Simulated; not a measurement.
# Ga2BH (triplet): PBE0, B3LYP, CAM-B3LYP over a scan of the distance Ga2–Ga3, cc-pVDZ, part 2 of 3

Gaussian basis; cc-pVDZ, all electrons in the functionals. The steps go on from the part before.

## (9) PBE0, 5.872 Å

File in.yaml:

```yaml
crystal:
  periodic: [false, false, false]
  atoms:
    - {symbol: B, position_ang: [0.000000, 0.000000, -2.141360]}
    - {symbol: Ga, position_ang: [0.000000, 0.000000, -0.200376]}
    - {symbol: Ga, position_ang: [0.000000, 0.000000, 5.671624]}
    - {symbol: H, position_ang: [0.000000, 0.000000, -3.329888]}
basis:
  gaussian: {orbitals: cc-pVDZ}
magnetization: {spin_polarized: true, initial_magnetization: 2}
hamiltonian: {xc: {name: PBE0}}
output: {orbitals: {seedname: orbitals}}
```

Command:

```bash
$ dft run in.yaml --threads 1 --pin off --events-out ev --progress --plain --max-ram 2393MiB
```

Standard output (excerpt; [...] marks lines left out):

```text
Functional definition: PBE0
  name "PBE0"
  cite "Adamo & Barone, J. Chem. Phys. 110, 6158 (1999) doi:10.1063/1.478522"
  cite "Perdew, Burke & Ernzerhof, Phys. Rev. Lett. 77, 3865 (1996) doi:10.1103/PhysRevLett.77.3865"
  parent pbe
[...]
825 factors; integrals over basis functions are off by at most 9.4e-4 eV
[...]
mean field -105426.98187559 eV, -3874.3701229528 hartree, gradient 8.8e-6 eV, S^2 2.876103; 10 other end points of the search recorded, 0 dependent functions left out
reference -105426.98190957 eV, -3874.3701242018 hartree; 35, 33 occupied and 38, 40 virtual orbitals, 825 factors
Total energy: -105426.98190957 eV, -3874.3701242018 hartree
```

Run time: 27 s. Hardware: 1 thread of Intel Xeon Platinum 8488C, shared host.

From the report: ⟨S²⟩ of the determinant 2.876 (pure triplet: 2.00). The determinant is far from a pure spin state, so its energy mixes those of several spin states (harmless only where they are near-degenerate, as at dissociation).

From 2.626 Å: +199.5 kJ/mol.

## (10) B3LYP, 2.143 Å

File in.yaml:

```yaml
crystal:
  periodic: [false, false, false]
  atoms:
    - {symbol: B, position_ang: [0.000000, 0.000000, 1.209110]}
    - {symbol: Ga, position_ang: [0.000000, 0.000000, -0.731874]}
    - {symbol: Ga, position_ang: [0.000000, 0.000000, -2.874874]}
    - {symbol: H, position_ang: [0.000000, 0.000000, 2.397638]}
basis:
  gaussian: {orbitals: cc-pVDZ}
magnetization: {spin_polarized: true, initial_magnetization: 2}
hamiltonian: {xc: {name: B3LYP}}
```

Launched as before.

Standard output (excerpt; [...] marks lines left out):

```text
Functional definition: B3LYP
  name "B3LYP"
  cite "Stephens, Devlin, Chabalowski & Frisch, J. Phys. Chem. 98, 11623 (1994) doi:10.1021/j100096a001"
  cite "Becke, Phys. Rev. A 38, 3098 (1988) doi:10.1103/PhysRevA.38.3098"
  cite "Lee, Yang & Parr, Phys. Rev. B 37, 785 (1988) doi:10.1103/PhysRevB.37.785"
  cite "Vosko, Wilk & Nusair, Can. J. Phys. 58, 1200 (1980) doi:10.1139/p80-159"
[...]
828 factors; integrals over basis functions are off by at most 8.9e-4 eV
[...]
mean field -105445.68278841 eV, -3875.0573688231 hartree, gradient 4.4e-6 eV, S^2 2.005115; 6 other end points of the search recorded, 0 dependent functions left out
reference -105445.68300388 eV, -3875.0573767417 hartree; 35, 33 occupied and 38, 40 virtual orbitals, 828 factors
Total energy: -105445.68300388 eV, -3875.0573767417 hartree
```

Wall time 9.5 s (1 thread of Intel Xeon Platinum 8488C, shared host).

From the report: ⟨S²⟩ of the determinant 2.005 (pure triplet: 2.00).

## (11) B3LYP, 2.363 Å

File in.yaml:

```yaml
crystal:
  periodic: [false, false, false]
  atoms:
    - {symbol: B, position_ang: [0.000000, 0.000000, 1.264110]}
    - {symbol: Ga, position_ang: [0.000000, 0.000000, -0.676874]}
    - {symbol: Ga, position_ang: [0.000000, 0.000000, -3.039874]}
    - {symbol: H, position_ang: [0.000000, 0.000000, 2.452638]}
basis:
  gaussian: {orbitals: cc-pVDZ}
magnetization: {spin_polarized: true, initial_magnetization: 2}
hamiltonian: {xc: {name: B3LYP}}
```

Same command.

Standard output (excerpt; [...] marks lines left out):

```text
Functional definition: B3LYP
  name "B3LYP"
  cite "Stephens, Devlin, Chabalowski & Frisch, J. Phys. Chem. 98, 11623 (1994) doi:10.1021/j100096a001"
  cite "Becke, Phys. Rev. A 38, 3098 (1988) doi:10.1103/PhysRevA.38.3098"
  cite "Lee, Yang & Parr, Phys. Rev. B 37, 785 (1988) doi:10.1103/PhysRevB.37.785"
  cite "Vosko, Wilk & Nusair, Can. J. Phys. 58, 1200 (1980) doi:10.1139/p80-159"
[...]
825 factors; integrals over basis functions are off by at most 9.1e-4 eV
[...]
mean field -105446.48250283 eV, -3875.0867577862 hartree, gradient 6.2e-6 eV, S^2 2.006041; 2 other end points of the search recorded, 0 dependent functions left out
reference -105446.48272198 eV, -3875.0867658397 hartree; 35, 33 occupied and 38, 40 virtual orbitals, 825 factors
Total energy: -105446.48272198 eV, -3875.0867658397 hartree
```

Wall time 3.7 s (1 thread of Intel Xeon Platinum 8488C, shared host).

From the report: ⟨S²⟩ of the determinant 2.006 (pure triplet: 2.00).

## (12) B3LYP, 2.626 Å

File in.yaml:

```yaml
crystal:
  periodic: [false, false, false]
  atoms:
    - {symbol: B, position_ang: [0.000000, 0.000000, 1.329901]}
    - {symbol: Ga, position_ang: [0.000000, 0.000000, -0.611083]}
    - {symbol: Ga, position_ang: [0.000000, 0.000000, -3.237247]}
    - {symbol: H, position_ang: [0.000000, 0.000000, 2.518429]}
basis:
  gaussian: {orbitals: cc-pVDZ}
magnetization: {spin_polarized: true, initial_magnetization: 2}
hamiltonian: {xc: {name: B3LYP}}
```

Launched as before.

Standard output (excerpt; [...] marks lines left out):

```text
Functional definition: B3LYP
  name "B3LYP"
  cite "Stephens, Devlin, Chabalowski & Frisch, J. Phys. Chem. 98, 11623 (1994) doi:10.1021/j100096a001"
  cite "Becke, Phys. Rev. A 38, 3098 (1988) doi:10.1103/PhysRevA.38.3098"
  cite "Lee, Yang & Parr, Phys. Rev. B 37, 785 (1988) doi:10.1103/PhysRevB.37.785"
  cite "Vosko, Wilk & Nusair, Can. J. Phys. 58, 1200 (1980) doi:10.1139/p80-159"
[...]
825 factors; integrals over basis functions are off by at most 9.3e-4 eV
[...]
mean field -105446.73900105 eV, -3875.0961839219 hartree, gradient 3.9e-5 eV, S^2 2.007696; 2 other end points of the search recorded, 0 dependent functions left out
reference -105446.73922363 eV, -3875.0961921013 hartree; 35, 33 occupied and 38, 40 virtual orbitals, 825 factors
Total energy: -105446.73922363 eV, -3875.0961921013 hartree
```

Wall time 3.7 s (1 thread of Intel Xeon Platinum 8488C, shared host).

From the report: ⟨S²⟩ of the determinant 2.008 (pure triplet: 2.00).

## (13) B3LYP, 2.856 Å

File in.yaml:

```yaml
crystal:
  periodic: [false, false, false]
  atoms:
    - {symbol: B, position_ang: [0.000000, 0.000000, 1.387360]}
    - {symbol: Ga, position_ang: [0.000000, 0.000000, -0.553624]}
    - {symbol: Ga, position_ang: [0.000000, 0.000000, -3.409624]}
    - {symbol: H, position_ang: [0.000000, 0.000000, 2.575888]}
basis:
  gaussian: {orbitals: cc-pVDZ}
magnetization: {spin_polarized: true, initial_magnetization: 2}
hamiltonian: {xc: {name: B3LYP}}
```

Launched as before.

Standard output (excerpt; [...] marks lines left out):

```text
Functional definition: B3LYP
  name "B3LYP"
  cite "Stephens, Devlin, Chabalowski & Frisch, J. Phys. Chem. 98, 11623 (1994) doi:10.1021/j100096a001"
  cite "Becke, Phys. Rev. A 38, 3098 (1988) doi:10.1103/PhysRevA.38.3098"
  cite "Lee, Yang & Parr, Phys. Rev. B 37, 785 (1988) doi:10.1103/PhysRevB.37.785"
  cite "Vosko, Wilk & Nusair, Can. J. Phys. 58, 1200 (1980) doi:10.1139/p80-159"
[...]
825 factors; integrals over basis functions are off by at most 9.3e-4 eV
[...]
mean field -105446.66365378 eV, -3875.0934149606 hartree, gradient 4.1e-5 eV, S^2 2.009997; 1 other end points of the search recorded, 0 dependent functions left out
reference -105446.66387901 eV, -3875.0934232379 hartree; 35, 33 occupied and 38, 40 virtual orbitals, 825 factors
Total energy: -105446.66387901 eV, -3875.0934232379 hartree
```

Wall time 3.9 s (1 thread of Intel Xeon Platinum 8488C, shared host).

From the report: ⟨S²⟩ of the determinant 2.010 (pure triplet: 2.00).

From 2.626 Å: +7.3 kJ/mol.

## (14) B3LYP, 3.271 Å

File in.yaml:

```yaml
crystal:
  periodic: [false, false, false]
  atoms:
    - {symbol: B, position_ang: [0.000000, 0.000000, 1.491110]}
    - {symbol: Ga, position_ang: [0.000000, 0.000000, -0.449874]}
    - {symbol: Ga, position_ang: [0.000000, 0.000000, -3.720874]}
    - {symbol: H, position_ang: [0.000000, 0.000000, 2.679638]}
basis:
  gaussian: {orbitals: cc-pVDZ}
magnetization: {spin_polarized: true, initial_magnetization: 2}
hamiltonian: {xc: {name: B3LYP}}
```

The command is unchanged.

Standard output (excerpt; [...] marks lines left out):

```text
Functional definition: B3LYP
  name "B3LYP"
  cite "Stephens, Devlin, Chabalowski & Frisch, J. Phys. Chem. 98, 11623 (1994) doi:10.1021/j100096a001"
  cite "Becke, Phys. Rev. A 38, 3098 (1988) doi:10.1103/PhysRevA.38.3098"
  cite "Lee, Yang & Parr, Phys. Rev. B 37, 785 (1988) doi:10.1103/PhysRevB.37.785"
  cite "Vosko, Wilk & Nusair, Can. J. Phys. 58, 1200 (1980) doi:10.1139/p80-159"
[...]
825 factors; integrals over basis functions are off by at most 9.4e-4 eV
[...]
mean field -105446.25198717 eV, -3875.0782864917 hartree, gradient 2.7e-5 eV, S^2 2.019395; 5 other end points of the search recorded, 0 dependent functions left out
reference -105446.25221763 eV, -3875.0782949609 hartree; 35, 33 occupied and 38, 40 virtual orbitals, 825 factors
Total energy: -105446.25221763 eV, -3875.0782949609 hartree
```

Run time: 12 s. Hardware: 1 thread of Intel Xeon Platinum 8488C, shared host.

From the report: ⟨S²⟩ of the determinant 2.019 (pure triplet: 2.00).

From 2.626 Å: +47.0 kJ/mol.

## (15) B3LYP, 3.646 Å

File in.yaml:

```yaml
crystal:
  periodic: [false, false, false]
  atoms:
    - {symbol: B, position_ang: [0.000000, 0.000000, 1.584860]}
    - {symbol: Ga, position_ang: [0.000000, 0.000000, -0.356124]}
    - {symbol: Ga, position_ang: [0.000000, 0.000000, -4.002124]}
    - {symbol: H, position_ang: [0.000000, 0.000000, 2.773388]}
basis:
  gaussian: {orbitals: cc-pVDZ}
magnetization: {spin_polarized: true, initial_magnetization: 2}
hamiltonian: {xc: {name: B3LYP}}
```

Same command.

Standard output (excerpt; [...] marks lines left out):

```text
Functional definition: B3LYP
  name "B3LYP"
  cite "Stephens, Devlin, Chabalowski & Frisch, J. Phys. Chem. 98, 11623 (1994) doi:10.1021/j100096a001"
  cite "Becke, Phys. Rev. A 38, 3098 (1988) doi:10.1103/PhysRevA.38.3098"
  cite "Lee, Yang & Parr, Phys. Rev. B 37, 785 (1988) doi:10.1103/PhysRevB.37.785"
  cite "Vosko, Wilk & Nusair, Can. J. Phys. 58, 1200 (1980) doi:10.1139/p80-159"
[...]
825 factors; integrals over basis functions are off by at most 9.4e-4 eV
[...]
mean field -105445.80903021 eV, -3875.0620081237 hartree, gradient 1.2e-5 eV, S^2 2.050415; 11 other end points of the search recorded, 0 dependent functions left out
reference -105445.80926547 eV, -3875.0620167695 hartree; 35, 33 occupied and 38, 40 virtual orbitals, 825 factors
Total energy: -105445.80926547 eV, -3875.0620167695 hartree
```

Run time: 17 s. Hardware: 1 thread of Intel Xeon Platinum 8488C, shared host.

From the report: ⟨S²⟩ of the determinant 2.050 (pure triplet: 2.00).

From 2.626 Å: +89.7 kJ/mol.

## (16) B3LYP, 4.298 Å

File in.yaml:

```yaml
crystal:
  periodic: [false, false, false]
  atoms:
    - {symbol: B, position_ang: [0.000000, 0.000000, 1.747860]}
    - {symbol: Ga, position_ang: [0.000000, 0.000000, -0.193124]}
    - {symbol: Ga, position_ang: [0.000000, 0.000000, -4.491124]}
    - {symbol: H, position_ang: [0.000000, 0.000000, 2.936388]}
basis:
  gaussian: {orbitals: cc-pVDZ}
magnetization: {spin_polarized: true, initial_magnetization: 2}
hamiltonian: {xc: {name: B3LYP}}
```

The command is unchanged.

Standard output (excerpt; [...] marks lines left out):

```text
Functional definition: B3LYP
  name "B3LYP"
  cite "Stephens, Devlin, Chabalowski & Frisch, J. Phys. Chem. 98, 11623 (1994) doi:10.1021/j100096a001"
  cite "Becke, Phys. Rev. A 38, 3098 (1988) doi:10.1103/PhysRevA.38.3098"
  cite "Lee, Yang & Parr, Phys. Rev. B 37, 785 (1988) doi:10.1103/PhysRevB.37.785"
  cite "Vosko, Wilk & Nusair, Can. J. Phys. 58, 1200 (1980) doi:10.1139/p80-159"
[...]
825 factors; integrals over basis functions are off by at most 9.4e-4 eV
[...]
mean field -105445.20741228 eV, -3875.0398990727 hartree, gradient 2.4e-6 eV, S^2 2.374349; 14 other end points of the search recorded, 0 dependent functions left out
reference -105445.20765838 eV, -3875.0399081166 hartree; 35, 33 occupied and 38, 40 virtual orbitals, 825 factors
Total energy: -105445.20765838 eV, -3875.0399081166 hartree
```

Wall time 23 s (1 thread of Intel Xeon Platinum 8488C, shared host).

From the report: ⟨S²⟩ of the determinant 2.374 (pure triplet: 2.00).

From 2.626 Å: +147.8 kJ/mol.

## (17) B3LYP, 5.872 Å

File in.yaml:

```yaml
crystal:
  periodic: [false, false, false]
  atoms:
    - {symbol: B, position_ang: [0.000000, 0.000000, -2.141360]}
    - {symbol: Ga, position_ang: [0.000000, 0.000000, -0.200376]}
    - {symbol: Ga, position_ang: [0.000000, 0.000000, 5.671624]}
    - {symbol: H, position_ang: [0.000000, 0.000000, -3.329888]}
basis:
  gaussian: {orbitals: cc-pVDZ}
magnetization: {spin_polarized: true, initial_magnetization: 2}
hamiltonian: {xc: {name: B3LYP}}
```

Same command.

Standard output (excerpt; [...] marks lines left out):

```text
Functional definition: B3LYP
  name "B3LYP"
  cite "Stephens, Devlin, Chabalowski & Frisch, J. Phys. Chem. 98, 11623 (1994) doi:10.1021/j100096a001"
  cite "Becke, Phys. Rev. A 38, 3098 (1988) doi:10.1103/PhysRevA.38.3098"
  cite "Lee, Yang & Parr, Phys. Rev. B 37, 785 (1988) doi:10.1103/PhysRevB.37.785"
  cite "Vosko, Wilk & Nusair, Can. J. Phys. 58, 1200 (1980) doi:10.1139/p80-159"
[...]
825 factors; integrals over basis functions are off by at most 9.4e-4 eV
[...]
mean field -105444.74293103 eV, -3875.0228297016 hartree, gradient 2.2e-6 eV, S^2 2.281339; 16 other end points of the search recorded, 0 dependent functions left out
reference -105444.74319648 eV, -3875.0228394568 hartree; 35, 33 occupied and 38, 40 virtual orbitals, 825 factors
Total energy: -105444.74319648 eV, -3875.0228394568 hartree
```

It took 46 s on 1 thread of Intel Xeon Platinum 8488C, shared host.

From the report: ⟨S²⟩ of the determinant 2.281 (pure triplet: 2.00).

From 2.626 Å: +192.6 kJ/mol.

## (18) CAM-B3LYP, 2.143 Å

File in.yaml:

```yaml
crystal:
  periodic: [false, false, false]
  atoms:
    - {symbol: B, position_ang: [0.000000, 0.000000, 1.209110]}
    - {symbol: Ga, position_ang: [0.000000, 0.000000, -0.731874]}
    - {symbol: Ga, position_ang: [0.000000, 0.000000, -2.874874]}
    - {symbol: H, position_ang: [0.000000, 0.000000, 2.397638]}
basis:
  gaussian: {orbitals: cc-pVDZ}
magnetization: {spin_polarized: true, initial_magnetization: 2}
hamiltonian: {xc: {name: CAM-B3LYP}}
```

Same command.

Standard output (excerpt; [...] marks lines left out):

```text
Functional definition: CAM-B3LYP
  name "CAM-B3LYP"
  cite "Yanai, Tew & Handy, Chem. Phys. Lett. 393, 51 (2004) doi:10.1016/j.cplett.2004.06.011"
  cite "Iikura, Tsuneda, Yanai & Hirao, J. Chem. Phys. 115, 3540 (2001) doi:10.1063/1.1383587"
  cite "Becke, Phys. Rev. A 38, 3098 (1988) doi:10.1103/PhysRevA.38.3098"
  cite "Lee, Yang & Parr, Phys. Rev. B 37, 785 (1988) doi:10.1103/PhysRevB.37.785"
[...]
828 factors; integrals over basis functions are off by at most 8.9e-4 eV
232 factors; integrals over basis functions are off by at most 1.8e-5 eV
[...]
mean field -105448.43990799 eV, -3875.1586910989 hartree, gradient 2.2e-5 eV, S^2 2.005096; 3 other end points of the search recorded, 0 dependent functions left out
reference -105448.44001249 eV, -3875.1586949392 hartree; 35, 33 occupied and 38, 40 virtual orbitals, 828 factors
Total energy: -105448.44001249 eV, -3875.1586949392 hartree
```

Run time: 6.5 s. Hardware: 1 thread of Intel Xeon Platinum 8488C, shared host.

From the report: ⟨S²⟩ of the determinant 2.005 (pure triplet: 2.00).

## (19) CAM-B3LYP, 2.363 Å

File in.yaml:

```yaml
crystal:
  periodic: [false, false, false]
  atoms:
    - {symbol: B, position_ang: [0.000000, 0.000000, 1.264110]}
    - {symbol: Ga, position_ang: [0.000000, 0.000000, -0.676874]}
    - {symbol: Ga, position_ang: [0.000000, 0.000000, -3.039874]}
    - {symbol: H, position_ang: [0.000000, 0.000000, 2.452638]}
basis:
  gaussian: {orbitals: cc-pVDZ}
magnetization: {spin_polarized: true, initial_magnetization: 2}
hamiltonian: {xc: {name: CAM-B3LYP}}
```

The command is unchanged.

Standard output (excerpt; [...] marks lines left out):

```text
Functional definition: CAM-B3LYP
  name "CAM-B3LYP"
  cite "Yanai, Tew & Handy, Chem. Phys. Lett. 393, 51 (2004) doi:10.1016/j.cplett.2004.06.011"
  cite "Iikura, Tsuneda, Yanai & Hirao, J. Chem. Phys. 115, 3540 (2001) doi:10.1063/1.1383587"
  cite "Becke, Phys. Rev. A 38, 3098 (1988) doi:10.1103/PhysRevA.38.3098"
  cite "Lee, Yang & Parr, Phys. Rev. B 37, 785 (1988) doi:10.1103/PhysRevB.37.785"
[...]
825 factors; integrals over basis functions are off by at most 9.1e-4 eV
234 factors; integrals over basis functions are off by at most 2.1e-5 eV
[...]
mean field -105449.20156033 eV, -3875.1866813061 hartree, gradient 2.7e-5 eV, S^2 2.006235; 3 other end points of the search recorded, 0 dependent functions left out
reference -105449.20166620 eV, -3875.1866851967 hartree; 35, 33 occupied and 38, 40 virtual orbitals, 825 factors
Total energy: -105449.20166620 eV, -3875.1866851967 hartree
```

It took 5.5 s on 1 thread of Intel Xeon Platinum 8488C, shared host.

From the report: ⟨S²⟩ of the determinant 2.006 (pure triplet: 2.00).

## (20) CAM-B3LYP, 2.626 Å

File in.yaml:

```yaml
crystal:
  periodic: [false, false, false]
  atoms:
    - {symbol: B, position_ang: [0.000000, 0.000000, 1.329901]}
    - {symbol: Ga, position_ang: [0.000000, 0.000000, -0.611083]}
    - {symbol: Ga, position_ang: [0.000000, 0.000000, -3.237247]}
    - {symbol: H, position_ang: [0.000000, 0.000000, 2.518429]}
basis:
  gaussian: {orbitals: cc-pVDZ}
magnetization: {spin_polarized: true, initial_magnetization: 2}
hamiltonian: {xc: {name: CAM-B3LYP}}
```

Same command.

Standard output (excerpt; [...] marks lines left out):

```text
Functional definition: CAM-B3LYP
  name "CAM-B3LYP"
  cite "Yanai, Tew & Handy, Chem. Phys. Lett. 393, 51 (2004) doi:10.1016/j.cplett.2004.06.011"
  cite "Iikura, Tsuneda, Yanai & Hirao, J. Chem. Phys. 115, 3540 (2001) doi:10.1063/1.1383587"
  cite "Becke, Phys. Rev. A 38, 3098 (1988) doi:10.1103/PhysRevA.38.3098"
  cite "Lee, Yang & Parr, Phys. Rev. B 37, 785 (1988) doi:10.1103/PhysRevB.37.785"
[...]
825 factors; integrals over basis functions are off by at most 9.3e-4 eV
236 factors; integrals over basis functions are off by at most 1.0e-5 eV
[...]
mean field -105449.41924426 eV, -3875.1946810429 hartree, gradient 5.0e-5 eV, S^2 2.008420; 2 other end points of the search recorded, 0 dependent functions left out
reference -105449.41935122 eV, -3875.1946849738 hartree; 35, 33 occupied and 38, 40 virtual orbitals, 825 factors
Total energy: -105449.41935122 eV, -3875.1946849738 hartree
```

It took 4.5 s on 1 thread of Intel Xeon Platinum 8488C, shared host.

From the report: ⟨S²⟩ of the determinant 2.008 (pure triplet: 2.00).

## (21) CAM-B3LYP, 2.856 Å

File in.yaml:

```yaml
crystal:
  periodic: [false, false, false]
  atoms:
    - {symbol: B, position_ang: [0.000000, 0.000000, 1.387360]}
    - {symbol: Ga, position_ang: [0.000000, 0.000000, -0.553624]}
    - {symbol: Ga, position_ang: [0.000000, 0.000000, -3.409624]}
    - {symbol: H, position_ang: [0.000000, 0.000000, 2.575888]}
basis:
  gaussian: {orbitals: cc-pVDZ}
magnetization: {spin_polarized: true, initial_magnetization: 2}
hamiltonian: {xc: {name: CAM-B3LYP}}
```

Launched as before.

Standard output (excerpt; [...] marks lines left out):

```text
Functional definition: CAM-B3LYP
  name "CAM-B3LYP"
  cite "Yanai, Tew & Handy, Chem. Phys. Lett. 393, 51 (2004) doi:10.1016/j.cplett.2004.06.011"
  cite "Iikura, Tsuneda, Yanai & Hirao, J. Chem. Phys. 115, 3540 (2001) doi:10.1063/1.1383587"
  cite "Becke, Phys. Rev. A 38, 3098 (1988) doi:10.1103/PhysRevA.38.3098"
  cite "Lee, Yang & Parr, Phys. Rev. B 37, 785 (1988) doi:10.1103/PhysRevB.37.785"
[...]
825 factors; integrals over basis functions are off by at most 9.3e-4 eV
236 factors; integrals over basis functions are off by at most 1.0e-5 eV
[...]
mean field -105449.31461522 eV, -3875.1908359969 hartree, gradient 2.3e-5 eV, S^2 2.011794; 3 other end points of the search recorded, 0 dependent functions left out
reference -105449.31472358 eV, -3875.1908399787 hartree; 35, 33 occupied and 38, 40 virtual orbitals, 825 factors
Total energy: -105449.31472358 eV, -3875.1908399787 hartree
```

Run time: 4.8 s. Hardware: 1 thread of Intel Xeon Platinum 8488C, shared host.

From the report: ⟨S²⟩ of the determinant 2.012 (pure triplet: 2.00).

From 2.626 Å: +10.1 kJ/mol.

## (22) CAM-B3LYP, 3.271 Å

File in.yaml:

```yaml
crystal:
  periodic: [false, false, false]
  atoms:
    - {symbol: B, position_ang: [0.000000, 0.000000, 1.491110]}
    - {symbol: Ga, position_ang: [0.000000, 0.000000, -0.449874]}
    - {symbol: Ga, position_ang: [0.000000, 0.000000, -3.720874]}
    - {symbol: H, position_ang: [0.000000, 0.000000, 2.679638]}
basis:
  gaussian: {orbitals: cc-pVDZ}
magnetization: {spin_polarized: true, initial_magnetization: 2}
hamiltonian: {xc: {name: CAM-B3LYP}}
```

Same command.

Standard output (excerpt; [...] marks lines left out):

```text
Functional definition: CAM-B3LYP
  name "CAM-B3LYP"
  cite "Yanai, Tew & Handy, Chem. Phys. Lett. 393, 51 (2004) doi:10.1016/j.cplett.2004.06.011"
  cite "Iikura, Tsuneda, Yanai & Hirao, J. Chem. Phys. 115, 3540 (2001) doi:10.1063/1.1383587"
  cite "Becke, Phys. Rev. A 38, 3098 (1988) doi:10.1103/PhysRevA.38.3098"
  cite "Lee, Yang & Parr, Phys. Rev. B 37, 785 (1988) doi:10.1103/PhysRevB.37.785"
[...]
825 factors; integrals over basis functions are off by at most 9.4e-4 eV
238 factors; integrals over basis functions are off by at most 1.1e-5 eV
[...]
mean field -105448.85593907 eV, -3875.1739799592 hartree, gradient 8.7e-6 eV, S^2 2.029833; 4 other end points of the search recorded, 0 dependent functions left out
reference -105448.85605106 eV, -3875.1739840746 hartree; 35, 33 occupied and 38, 40 virtual orbitals, 825 factors
Total energy: -105448.85605106 eV, -3875.1739840746 hartree
```

It took 5.5 s on 1 thread of Intel Xeon Platinum 8488C, shared host.

From the report: ⟨S²⟩ of the determinant 2.030 (pure triplet: 2.00).

From 2.626 Å: +54.4 kJ/mol.

(Continued in part 3 of 3.)
